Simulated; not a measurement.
# Ba2CaTeO6: one candidate structure

Aim: relax Ba2CaTeO6 from this start, structure reported for this formula (Fm-3m, No. 225), and see where it ends.

Computed with an electronic-structure code (DFT PBE, scalar-relativistic, plane waves, PAW, unless a step's input says otherwise).

## 1. The structure to begin with

The structure is cubic, space group Fm-3m (No. 225). The conventional cell has a = 8.354 Å, b = 8.354 Å, c = 8.354 Å, α = 90.00°, β = 90.00°, γ = 90.00°. Around Ba (site symmetry -43m) lie 12 O at 2.96 Å. Around Ca (site symmetry m-3m) lie 6 O at 2.25 Å. Around Te (site symmetry m-3m) lie 6 O at 1.93 Å. O (site symmetry 4mm) is surrounded by 1 Te at 1.93 Å and 1 Ca at 2.25 Å.

Structure file:

```cif
data_structure
_symmetry_space_group_name_H-M 'Fm-3m'
_symmetry_Int_Tables_number 225
_cell_length_a 8.3536
_cell_length_b 8.3536
_cell_length_c 8.3536
_cell_angle_alpha 90.000
_cell_angle_beta 90.000
_cell_angle_gamma 90.000
_cell_volume 582.94
loop_
_atom_site_label
_atom_site_type_symbol
_atom_site_symmetry_multiplicity
_atom_site_Wyckoff_symbol
_atom_site_fract_x
_atom_site_fract_y
_atom_site_fract_z
_atom_site_occupancy
Ba1 Ba 8 c 0.25000 0.75000 0.75000 1
Ca1 Ca 4 a 0.00000 0.00000 0.00000 1
Te1 Te 4 b 0.50000 0.00000 0.00000 1
O1 O 24 e 0.26900 0.00000 0.00000 1
```

## 2. Probe: one point at the start

input.yaml reads:

```yaml
crystal:
  lattice:
    - [0.0, 4.1768, 4.1768]
    - [4.1768, 0.0, 4.1768]
    - [4.1768, 4.1768, 0.0]
  atoms:
    - { symbol: Ba, position: [0.25, 0.25, 0.25] }
    - { symbol: Ba, position: [0.75, 0.75, 0.75] }
    - { symbol: Ca, position: [0.0, 0.0, 0.0] }
    - { symbol: Te, position: [0.5, 0.5, 0.5] }
    - { symbol: O, position: [0.731, 0.269, 0.269] }
    - { symbol: O, position: [0.269, 0.731, 0.269] }
    - { symbol: O, position: [0.269, 0.731, 0.731] }
    - { symbol: O, position: [0.731, 0.269, 0.731] }
    - { symbol: O, position: [0.269, 0.269, 0.731] }
    - { symbol: O, position: [0.731, 0.731, 0.269] }
basis:
  ecutwfc: 420
kpoints:
  mp_grid: { grid: [4, 4, 4] }
hamiltonian:
  xc: pbe
scf:
  occupations: { method: gaussian, width: 0.1 }
  lower_state_search: "off"
output:
  forces: true
  stress: true
  eigenvalues: true
```

Run with:

```bash
$ dft run input.yaml --threads 1 --pin off --max-ram 2560MiB --backend cpu --events-out ev --progress --plain --runs-dir out
```

Standard output (excerpt; [...] marks lines left out):

```text
[...]
SCF converged after 6 iterations
Free energy (F): -24109.165351 eV
[...]
E sigma→0 (E₀):  -24109.165351 eV
Fermi energy:    11.191706 eV
[...]
--- Forces (eV/Å), atoms counted from 1 ---
  atom   1  Ba     0.00000000    -0.00000000    -0.00000000
  atom   2  Ba     0.00000000     0.00000000     0.00000000
  atom   3  Ca    -0.00000000    -0.00000000     0.00000000
  atom   4  Te     0.00000000    -0.00000000    -0.00000000
  atom   5  O     -0.24067062    -0.00000000    -0.00000000
  atom   6  O      0.00000000    -0.24067062    -0.00000000
  atom   7  O      0.24067062     0.00000000    -0.00000000
  atom   8  O     -0.00000000     0.24067062    -0.00000000
[...]
--- Stress (GPa, compression-positive) ---
        5.969085      -0.000000      -0.000000
        0.000000       5.969085      -0.000000
        0.000000      -0.000000       5.969085
  P = ⅓ Tr σ = 5.9691 GPa (59.691 kbar)
--- Band table (eV; the first three rows and the last of 8) ---
[...]
```

It took 4 s on 1 thread of Arm Neoverse V2, shared host; peak memory 0.42 GiB.

From the probe: pressure 6.0 GPa, largest force 0.24 eV/Å, gap on this mesh 3.58 eV. Stress or forces are large, so a loose relaxation on a coarse mesh comes first.

## 3. A loose first relaxation

input.yaml, as its differences from that of step 2:

```diff
@@ -29 +29,6 @@
   eigenvalues: true
+relax:
+  adjacent_minimum: "off"
+  f_tol: 0.04
+  max_steps: 70
+  cell: { stress_tol: 0.4 }
```

Run with:

```bash
$ dft run input.yaml --threads 1 --pin off --max-ram 2560MiB --backend cpu --events-out ev --progress --plain --runs-dir out
```

Standard output:

```text
Warning: RAYON_NUM_THREADS=1 ignored (pool sized by the plan → 1); use --threads N
Engine: dft, aarch64-unknown-linux-gnu
Pseudopotentials: kind: paw
Pseudopotential: Ba, paw, valence charge 10, recommended cutoff 420 eV (normal), Ba.paw
Pseudopotential: Ca, paw, valence charge 10, recommended cutoff 420 eV (normal), Ca.paw
Pseudopotential: Te, paw, valence charge 16, recommended cutoff 420 eV (normal), Te.paw
Pseudopotential: O, paw, valence charge 6, recommended cutoff 420 eV (normal), O.paw
Functional definition: PBE
  parameter kappa = 0.804
  parameter beta = 0.06672455060314922
  exchange = pbe_x(kappa = kappa, mu = beta*pi^2/3)
  correlation = pbe_c(beta = beta)
Crystal: 10 atoms, lattice volume = 145.734 Å³
Basis set: ecut = 420 eV, 2741 PW (Γ), exchange–correlation on 80×80×80 points (8 copies of the dense FFT grid, shifted against one another)
Bands: 51, of which v1, the nominal top of the filled ones, is band 41 counted from 1 (40 counted from 0)
Symmetry: 48 space group operations
Space group: Fm-3m (ITA 225), of the structure as read, at distance tolerance 5.3e-5 Å
k-points: 8 of 64
Non-local potential: Ba, projectors of the file, l = 0: 3, l = 1: 2, l = 2: 2, l = 3: 2
Non-local potential: Ca, projectors of the file, l = 0: 3, l = 1: 2, l = 2: 2
Non-local potential: Te, projectors of the file, l = 0: 2, l = 1: 2, l = 2: 2, l = 3: 2
Non-local potential: O, projectors of the file, l = 0: 2, l = 1: 2, l = 2: 1
PAW form: soft (Blöchl's): semilocal exchange-correlation on the pseudo side does not see the compensation charge
PAW one-centre angular grid: Ba, 194 points (default); XC on 64 Gauss nodes
PAW one-centre angular grid: Ca, 110 points (default); XC on 64 Gauss nodes
PAW one-centre angular grid: Te, 590 points (default); XC on 64 Gauss nodes
PAW one-centre angular grid: O, 110 points (default); XC on 64 Gauss nodes
Initial density: superposition of atomic densities (neutral atoms: chi_scale 0, normalization atom), corrected by the library's trained network
Initial wavefunctions: pseudopotential atomic-orbital guess
Functional: x = pbe(κ = 0.804, μ = 0.2195149727645171), c = pbe(β = 0.06672455060314922)
SCF iter   1: F=—  HF=-24109.163481 eV  |F-HF|=—  |Δ(HF+E_count)|=         —  Δρ=1.17e-3  dr2=1.59e-3  ethr=1.77e-3  ⟨swp⟩=11.5  Hψ=2170  notcnv=0
preconditioner: auto → Resta (q_TF=auto, 2.479 Å⁻¹)  ε∞=3.8  [insulator: Δε(μ)=3.572 eV  Ē_g=15.519 eV  σ=0.100 eV  W_gap=1.00  n_scr=26 (ndim 8)  ℏωp=25.7 eV  f_vac=0.000  D(μ)=0.00/eV (n_scr^D=0)  ε∞_Penn≈3.8]
SCF iter   2: F=—  HF=-24109.164877 eV  |F-HF|=—  |Δ(HF+E_count)|=   1.40e-3  Δρ=5.03e-4  dr2=1.20e-4  ethr=1.94e-6  ⟨swp⟩=2.6  Hψ=808  notcnv=0
SCF iter   3: F=—  HF=-24109.165275 eV  |F-HF|=—  |Δ(HF+E_count)|=   3.99e-4  Δρ=2.36e-4  dr2=3.66e-5  ethr=1.47e-7  ⟨swp⟩=2.8  Hψ=662  notcnv=0
SCF iter   4: F=—  HF=-24109.165351 eV  |F-HF|=—  |Δ(HF+E_count)|=   7.54e-5  Δρ=3.15e-5  dr2=7.92e-7  ethr=4.47e-8  ⟨swp⟩=2.0  Hψ=590  notcnv=0
SCF iter   5: F=—  HF=-24109.165351 eV  |F-HF|=—  |Δ(HF+E_count)|=   9.22e-7  Δρ=1.37e-5  dr2=2.21e-7  ethr=9.66e-10  ⟨swp⟩=2.0  Hψ=667  notcnv=0
SCF iter   6: F=-24109.165351 eV  HF=-24109.165351 eV  |F-HF|=2.53e-9  |Δ(HF+E_count)|=   6.99e-9  Δρ=1.92e-6  dr2=3.25e-9  ethr=1.22e-10  ⟨swp⟩=11.1  Hψ=2155  notcnv=0
SCF 1 converged in 6 iterations: F = -24109.165351 eV  dr2 = 3.25e-9
relax step   1: F+E_penalty+E_count = -24109.16535148 eV  Δ(F+E_penalty+E_count) = +0.000e0 eV  max|allowed force component| = 2.407e-1 eV/Å  Δτ_max = 0.0000 Å  P = +5.969 GPa  Ω = 145.734 Å³  (6 SCF iters, dr2 threshold 1.00e-7 eV, accepted)
Crystal: 10 atoms, lattice volume = 154.736 Å³
Basis set: ecut = 420 eV, 2975 PW (Γ), exchange–correlation on 80×80×80 points (8 copies of the dense FFT grid, shifted against one another)
Initial density: handed on by an earlier stage of this run
Initial wavefunctions: those handed on with the density
iter 1 solved again at ethr=1.39e-4 eV; its pass at ethr=3.10e-3 eV (dr2=1.14e-1 eV) is discarded
SCF iter   1: F=—  HF=-24109.274894 eV  |F-HF|=—  |Δ(HF+E_count)|=         —  Δρ=6.17e-3  dr2=1.15e-1  ethr=1.39e-4  ⟨swp⟩=1.1  Hψ=1935  notcnv=0
preconditioner: auto → Resta (q_TF=auto, 2.454 Å⁻¹)  ε∞=3.9  [insulator: Δε(μ)=3.043 eV  Ē_g=14.255 eV  σ=0.100 eV  W_gap=1.00  n_scr=50 (ndim 8)  ℏωp=24.3 eV  f_vac=0.003  D(μ)=0.00/eV (n_scr^D=0)  ε∞_Penn≈3.9]
SCF iter   2: F=—  HF=-24109.246608 eV  |F-HF|=—  |Δ(HF+E_count)|=   2.83e-2  Δρ=2.55e-3  dr2=2.03e-2  ethr=1.39e-4  ⟨swp⟩=2.6  Hψ=620  notcnv=0
SCF iter   3: F=—  HF=-24109.241592 eV  |F-HF|=—  |Δ(HF+E_count)|=   5.02e-3  Δρ=1.31e-3  dr2=2.26e-3  ethr=2.48e-5  ⟨swp⟩=2.4  Hψ=782  notcnv=0
SCF iter   4: F=—  HF=-24109.241254 eV  |F-HF|=—  |Δ(HF+E_count)|=   3.38e-4  Δρ=3.96e-4  dr2=2.10e-4  ethr=2.76e-6  ⟨swp⟩=2.0  Hψ=602  notcnv=0
SCF iter   5: F=—  HF=-24109.241316 eV  |F-HF|=—  |Δ(HF+E_count)|=   6.20e-5  Δρ=6.69e-5  dr2=8.23e-6  ethr=2.56e-7  ⟨swp⟩=2.4  Hψ=703  notcnv=0
SCF iter   6: F=-24109.241320 eV  HF=-24109.241320 eV  |F-HF|=3.13e-7  |Δ(HF+E_count)|=   3.57e-6  Δρ=1.53e-5  dr2=3.68e-7  ethr=1.22e-9  ⟨swp⟩=10.4  Hψ=2321  notcnv=0
SCF 2 converged in 6 iterations: F = -24109.241320 eV  dr2 = 3.68e-7
relax step   2: F+E_penalty+E_count = -24109.24132030 eV  Δ(F+E_penalty+E_count) = -7.597e-2 eV  max|allowed force component| = 1.759e-1 eV/Å  Δτ_max = 0.0147 Å  P = -1.293 GPa  Ω = 154.736 Å³  energy of the carried Pulay correction = -2.668e-2 eV  (6 SCF iters, dr2 threshold 1.00e-6 eV, accepted)
Crystal: 10 atoms, lattice volume = 152.631 Å³
iter 1 solved again at ethr=8.02e-6 eV; its pass at ethr=3.10e-3 eV (dr2=6.58e-3 eV) is discarded
SCF iter   1: F=—  HF=-24109.263686 eV  |F-HF|=—  |Δ(HF+E_count)|=         —  Δρ=1.64e-3  dr2=6.55e-3  ethr=8.02e-6  ⟨swp⟩=1.1  Hψ=1853  notcnv=0
preconditioner: auto → Resta (q_TF=auto, 2.460 Å⁻¹)  ε∞=3.9  [insulator: Δε(μ)=3.126 eV  Ē_g=14.287 eV  σ=0.100 eV  W_gap=1.00  n_scr=50 (ndim 8)  ℏωp=24.4 eV  f_vac=0.000  D(μ)=0.00/eV (n_scr^D=0)  ε∞_Penn≈3.9]
SCF iter   2: F=—  HF=-24109.262094 eV  |F-HF|=—  |Δ(HF+E_count)|=   1.59e-3  Δρ=7.75e-4  dr2=1.25e-3  ethr=7.99e-6  ⟨swp⟩=2.0  Hψ=477  notcnv=0
SCF iter   3: F=—  HF=-24109.261797 eV  |F-HF|=—  |Δ(HF+E_count)|=   2.97e-4  Δρ=1.56e-4  dr2=2.74e-5  ethr=1.53e-6  ⟨swp⟩=2.0  Hψ=675  notcnv=0
SCF iter   4: F=—  HF=-24109.261796 eV  |F-HF|=—  |Δ(HF+E_count)|=   8.68e-7  Δρ=7.92e-5  dr2=8.07e-6  ethr=3.34e-8  ⟨swp⟩=2.0  Hψ=682  notcnv=0
SCF iter   5: F=-24109.261795 eV  HF=-24109.261795 eV  |F-HF|=3.20e-7  |Δ(HF+E_count)|=   8.04e-7  Δρ=2.52e-5  dr2=7.27e-7  ethr=1.22e-9  ⟨swp⟩=7.0  Hψ=2259  notcnv=0
SCF 3 converged in 5 iterations: F = -24109.261795 eV  dr2 = 7.27e-7
relax step   3: F+E_penalty+E_count = -24109.26179466 eV  Δ(F+E_penalty+E_count) = -2.047e-2 eV  max|allowed force component| = 5.772e-2 eV/Å  Δτ_max = 0.0079 Å  P = -0.021 GPa  Ω = 152.631 Å³  energy of the carried Pulay correction = -2.058e-2 eV  (5 SCF iters, dr2 threshold 1.00e-6 eV, accepted)
Crystal: 10 atoms, lattice volume = 152.430 Å³
iter 1 solved again at ethr=1.82e-7 eV; its pass at ethr=3.10e-3 eV (dr2=1.49e-4 eV) is discarded
SCF iter   1: F=—  HF=-24109.262807 eV  |F-HF|=—  |Δ(HF+E_count)|=         —  Δρ=3.80e-4  dr2=1.61e-4  ethr=1.82e-7  ⟨swp⟩=2.0  Hψ=1631  notcnv=0
preconditioner: auto → Resta (q_TF=auto, 2.460 Å⁻¹)  ε∞=3.9  [insulator: Δε(μ)=3.114 eV  Ē_g=14.299 eV  σ=0.100 eV  W_gap=1.00  n_scr=50 (ndim 8)  ℏωp=24.4 eV  f_vac=0.000  D(μ)=0.00/eV (n_scr^D=0)  ε∞_Penn≈3.9]
SCF iter   2: F=—  HF=-24109.262771 eV  |F-HF|=—  |Δ(HF+E_count)|=   3.59e-5  Δρ=1.61e-4  dr2=2.33e-5  ethr=1.82e-7  ⟨swp⟩=2.0  Hψ=544  notcnv=0
SCF iter   3: F=—  HF=-24109.262768 eV  |F-HF|=—  |Δ(HF+E_count)|=   3.25e-6  Δρ=6.32e-5  dr2=3.38e-6  ethr=2.84e-8  ⟨swp⟩=2.0  Hψ=513  notcnv=0
SCF iter   4: F=—  HF=-24109.262768 eV  |F-HF|=—  |Δ(HF+E_count)|=   2.55e-7  Δρ=1.47e-5  dr2=2.56e-7  ethr=4.12e-9  ⟨swp⟩=2.2  Hψ=695  notcnv=0
SCF iter   5: F=-24109.262768 eV  HF=-24109.262768 eV  |F-HF|=1.16e-9  |Δ(HF+E_count)|=   2.20e-8  Δρ=2.35e-6  dr2=1.10e-8  ethr=2.54e-10  ⟨swp⟩=7.1  Hψ=1874  notcnv=0
SCF 4 converged in 5 iterations: F = -24109.262768 eV  dr2 = 1.10e-8
relax step   4: F+E_penalty+E_count = -24109.26276793 eV  Δ(F+E_penalty+E_count) = -9.733e-4 eV  max|allowed force component| = 9.165e-3 eV/Å  Δτ_max = 0.0020 Å  P = +0.041 GPa  Ω = 152.430 Å³  energy of the carried Pulay correction = -2.000e-2 eV  (5 SCF iters, dr2 threshold 2.08e-7 eV, accepted)
Basis set: ecut = 420 eV, 2975 PW (Γ), exchange–correlation on 90×90×90 points (8 copies of the dense FFT grid, shifted against one another)
Initial wavefunctions: pseudopotential atomic-orbital guess (no wavefunctions were taken with the density)
iter 1 solved again at ethr=2.80e-7 eV; its pass at ethr=3.10e-3 eV (dr2=2.30e-4 eV) is discarded
SCF iter   1: F=—  HF=-24109.287185 eV  |F-HF|=—  |Δ(HF+E_count)|=         —  Δρ=4.31e-4  dr2=3.58e-5  ethr=2.80e-7  ⟨swp⟩=3.0  Hψ=3203  notcnv=0
preconditioner: auto → Resta (q_TF=auto, 2.460 Å⁻¹)  ε∞=3.9  [insulator: Δε(μ)=3.117 eV  Ē_g=14.302 eV  σ=0.100 eV  W_gap=1.00  n_scr=50 (ndim 8)  ℏωp=24.4 eV  f_vac=0.000  D(μ)=0.00/eV (n_scr^D=0)  ε∞_Penn≈3.9]
SCF iter   2: F=—  HF=-24109.287787 eV  |F-HF|=—  |Δ(HF+E_count)|=   6.03e-4  Δρ=2.07e-4  dr2=1.02e-5  ethr=4.36e-8  ⟨swp⟩=2.0  Hψ=641  notcnv=0
SCF iter   3: F=—  HF=-24109.287958 eV  |F-HF|=—  |Δ(HF+E_count)|=   1.71e-4  Δρ=9.19e-5  dr2=1.31e-6  ethr=1.24e-8  ⟨swp⟩=2.1  Hψ=532  notcnv=0
SCF iter   4: F=—  HF=-24109.288106 eV  |F-HF|=—  |Δ(HF+E_count)|=   1.48e-4  Δρ=2.48e-6  dr2=3.76e-9  ethr=7.80e-12  ⟨swp⟩=8.0  Hψ=2569  notcnv=0
SCF iter   5: F=-24109.288106 eV  HF=-24109.288106 eV  |F-HF|=1.82e-10  |Δ(HF+E_count)|=   1.37e-8  Δρ=4.27e-7  dr2=1.06e-10  ethr=4.58e-12  ⟨swp⟩=3.0  Hψ=1454  notcnv=0
SCF 5 converged in 5 iterations: F = -24109.288106 eV  dr2 = 1.06e-10
relax step   5: F+E_penalty+E_count = -24109.28810621 eV  Δ(F+E_penalty+E_count) = -2.534e-2 eV  max|allowed force component| = 7.407e-3 eV/Å  Δτ_max = 0.0000 Å  P = +0.316 GPa  Ω = 152.430 Å³  stress off target by 3.16e-1 GPa  SCF on the basis re-selected at this cell (its energy is not comparable with the rows above)  (5 SCF iters)
basis re-selected at this cell: Δ(F+E_penalty+E_count) = -2.534e-2 eV, ΔP = +0.275 GPa vs the last step (what re-selecting the basis moved, of the pressure what is left beyond the Pulay correction that the steps carried, after the strain that the cell walked since its last selection, with what the two solves' SCF thresholds leave and, on support functions, any second-order correction that the steps lacked; it is no measure of the basis error at this ecutwfc). The dense FFT grid was sized anew with the basis: this SCF ran on 45×45×45 points, the steps before it on 40×40×40, so part of this shift can come from that change (see relax.cell in the input reference). This SCF's stress stands 3.16e-1 GPa from its target on what of the cell is left free (relax.cell.stress_tol is 4.00e-1 GPa) and its largest allowed force component is 7.41e-3 eV/Å (relax.f_tol is 4.00e-2 eV/Å): within both
SCF converged after 5 iterations
Free energy (F): -24109.288106 eV
Harris-Foulkes:  -24109.288106 eV  (|F-HF|=1.82e-10)
Internal energy: -24109.288106 eV  (E = F + TS)
E sigma→0 (E₀):  -24109.288106 eV
Fermi energy:    10.400601 eV
--- Per-component energies (eV) ---
  E_band       = -346.814418
  E_kinetic    = 1858.110002
  E_local      = -4738.224922  (includes V_loc(G=0)·N_el)
  E_nonlocal   = 156.300555
  E_hartree    = 2117.787073
  E_xc         = -1046.982375
  E_vxc        = -1120.768624  (∫ρ·V_xc dr)
  E_paw        = -16925.820757  (= ΣΔE_a)
  E_vpaw       = -737.820532  (= ΣTr[D̂ρ^β])
  E_aug_tail   = 0.014462  (compensation charges beyond the density's cutoff)
  E_ewald      = -5530.472145
  E_smearing   = -0.000000  (= −TS)
  E_closure    = -0.000000  (closes the sum)
  Σ components = -24109.288106   (vs F -24109.288106, Δ=0.00e0)
--- Forces (eV/Å), atoms counted from 1 ---
  atom   1  Ba    -0.00000000    -0.00000000     0.00000000
  atom   2  Ba     0.00000000     0.00000000     0.00000000
  atom   3  Ca    -0.00000000     0.00000000     0.00000000
  atom   4  Te     0.00000000    -0.00000000     0.00000000
  atom   5  O     -0.00740713    -0.00000000    -0.00000000
  atom   6  O     -0.00000000    -0.00740713    -0.00000000
  atom   7  O      0.00740713     0.00000000     0.00000000
  atom   8  O      0.00000000     0.00740713     0.00000000
  atom   9  O      0.00000000     0.00000000    -0.00740713
  atom  10  O     -0.00000000    -0.00000000     0.00740713
  max |Σ_I F_I| component: 1.04e-17 eV/Å
--- Stress (GPa, compression-positive) ---
        0.316112      -0.000000      -0.000000
       -0.000000       0.316112      -0.000000
       -0.000000      -0.000000       0.316112
  P = ⅓ Tr σ = 0.3161 GPa (3.161 kbar)
--- Band table (eV; the first three rows and the last of 8) ---
  k-point 0: bands = ["-28.7609", "-28.5188", "-28.5188", "-28.4364", "-28.4364", "-28.4364", "-16.4771", "-16.3598", "-10.1560", "-10.1560", "-10.1560", "-9.8318", "-7.5726", "-7.5726", "-7.5726", "-6.9602", "-6.9602", "-1.9882", "-1.9882", "-1.9882", "-1.6049", "-1.6049", "-1.6049", "-0.1597", "4.4382", "4.4382", "4.4382", "6.8020", "6.8020", "6.8020", "6.9432", "6.9432", "7.8068", "7.8068", "7.8068", "8.1672", "8.1672", "8.1672", "8.8406", "8.8406", "8.8406", "11.9571", "13.6215", "13.6215", "14.4634", "14.4634", "14.4634", "14.7889", "14.7889", "14.7889", "15.5470"]
  k-point 1: bands = ["-28.7609", "-28.5188", "-28.5188", "-28.4364", "-28.4364", "-28.4364", "-16.4569", "-16.3736", "-10.3612", "-10.1380", "-10.1380", "-9.5511", "-7.7732", "-7.7528", "-7.7528", "-6.8007", "-6.8007", "-1.8873", "-1.8873", "-1.7636", "-1.6066", "-1.6066", "-1.5605", "0.1230", "4.0856", "4.3033", "4.3033", "6.4853", "6.7669", "6.7669", "7.1194", "7.1194", "7.5151", "7.5151", "7.5246", "7.9074", "8.0796", "8.0796", "8.6275", "8.6275", "8.7167", "12.5895", "14.1880", "14.1880", "14.5415", "14.8709", "14.8709", "15.3238", "15.3238", "15.3782", "16.1609"]
  k-point 2: bands = ["-28.7608", "-28.5188", "-28.5188", "-28.4364", "-28.4364", "-28.4364", "-16.4133", "-16.4108", "-10.4875", "-10.1191", "-10.1191", "-9.3059", "-8.0148", "-7.8881", "-7.8881", "-6.6871", "-6.6871", "-1.7095", "-1.7095", "-1.6833", "-1.6833", "-1.5343", "-1.4836", "0.4093", "3.7175", "4.1796", "4.1796", "6.2225", "6.7233", "6.7233", "6.9315", "7.2552", "7.2552", "7.3168", "7.3168", "7.9214", "7.9214", "8.0529", "8.4900", "8.4900", "8.5476", "13.2028", "14.7129", "14.9617", "14.9617", "15.1877", "15.1877", "15.8949", "15.8949", "16.0083", "16.0394"]
  k-point 7: bands = ["-28.7609", "-28.5188", "-28.5187", "-28.4364", "-28.4364", "-28.4364", "-16.4096", "-16.4096", "-10.3385", "-10.1607", "-10.1607", "-9.6303", "-7.9879", "-7.5857", "-7.5857", "-7.0707", "-6.7651", "-1.6986", "-1.6091", "-1.6091", "-1.5944", "-1.4774", "-1.4650", "0.2816", "3.9499", "4.4017", "4.4017", "6.1373", "6.1373", "6.6319", "6.7853", "7.1362", "7.3892", "7.3892", "7.5650", "7.5650", "7.7280", "7.7563", "7.8493", "8.4830", "8.4830", "12.7612", "15.4424", "15.4424", "15.6913", "15.7375", "15.7375", "16.0166", "16.0756", "16.3395", "16.3395"]
--- Relaxed structure (4 steps of the walk, 4 accepted, 1 SCFs on fresh bases) ---
  F+E_penalty+E_count = -24109.28810621 eV   max|allowed force component| = 7.407e-3 eV/Å   (the final SCF, on the basis selected at the relaxed cell)
  cell:  # Å, volume = 152.4305 Å³
    - [-8.20036436544134e-34, 4.239818533320443, 4.239818533320443]
    - [4.239818533320443, -3.8056059870688936e-34, 4.239818533320443]
    - [4.239818533320443, 4.239818533320443, 1.3439043736762119e-33]
  atoms:
    - { symbol: Ba, position: [0.25, 0.25, 0.25] }
    - { symbol: Ba, position: [0.75, 0.75, 0.75] }
    - { symbol: Ca, position: [-5.191544591482669e-21, 6.749007968929021e-20, 1.5574633774451077e-20] }
    - { symbol: Te, position: [0.5, 0.5, 0.5] }
    - { symbol: O, position: [0.7304225596782923, 0.2695774403217077, 0.2695774403217077] }
    - { symbol: O, position: [0.2695774403217077, 0.7304225596782923, 0.2695774403217077] }
    - { symbol: O, position: [0.26957744032170783, 0.7304225596782922, 0.7304225596782921] }
    - { symbol: O, position: [0.7304225596782922, 0.26957744032170783, 0.7304225596782921] }
    - { symbol: O, position: [0.2695774403217077, 0.2695774403217077, 0.7304225596782923] }
    - { symbol: O, position: [0.7304225596782922, 0.7304225596782922, 0.26957744032170783] }
```

Run time: 23 s. Hardware: 1 thread of Arm Neoverse V2, shared host; peak memory 0.46 GiB.

Relaxation path:

```
step  energy from step 1 (eV/cell)  largest force component (eV/Å)  pressure (GPa)  volume (Å³)
   1                        0.0000                          0.2407            5.97       145.73
   2                       -0.0760                          0.1759           -1.29       154.74
   3                       -0.0964                          0.0577           -0.02       152.63
   4                       -0.0974                          0.0092            0.04       152.43
   5                       -0.1228                          0.0074            0.32       152.43
```

Step 1 is the start. Step 5 repeats the geometry before it on a plane-wave basis chosen anew for that cell, so its energy need not be comparable with the rows above.

Lengths and angles in the start's conventional setting:

|  | before | after | change |
| --- | --- | --- | --- |
| a (Å) | 8.354 | 8.480 | +1.5 % |
| b (Å) | 8.354 | 8.480 | +1.5 % |
| c (Å) | 8.354 | 8.480 | +1.5 % |
| volume (Å³/atom) | 14.57 | 15.24 | +4.6 % |
| shortest distance (Å) | 1.930 | 1.954 | +1.3 % |
| space group (0.01 Å) | Fm-3m | Fm-3m | same |

The run keeps the 48 symmetry operations of the start, so it could not have lowered the symmetry.

(Continued in part 2 of 3.)
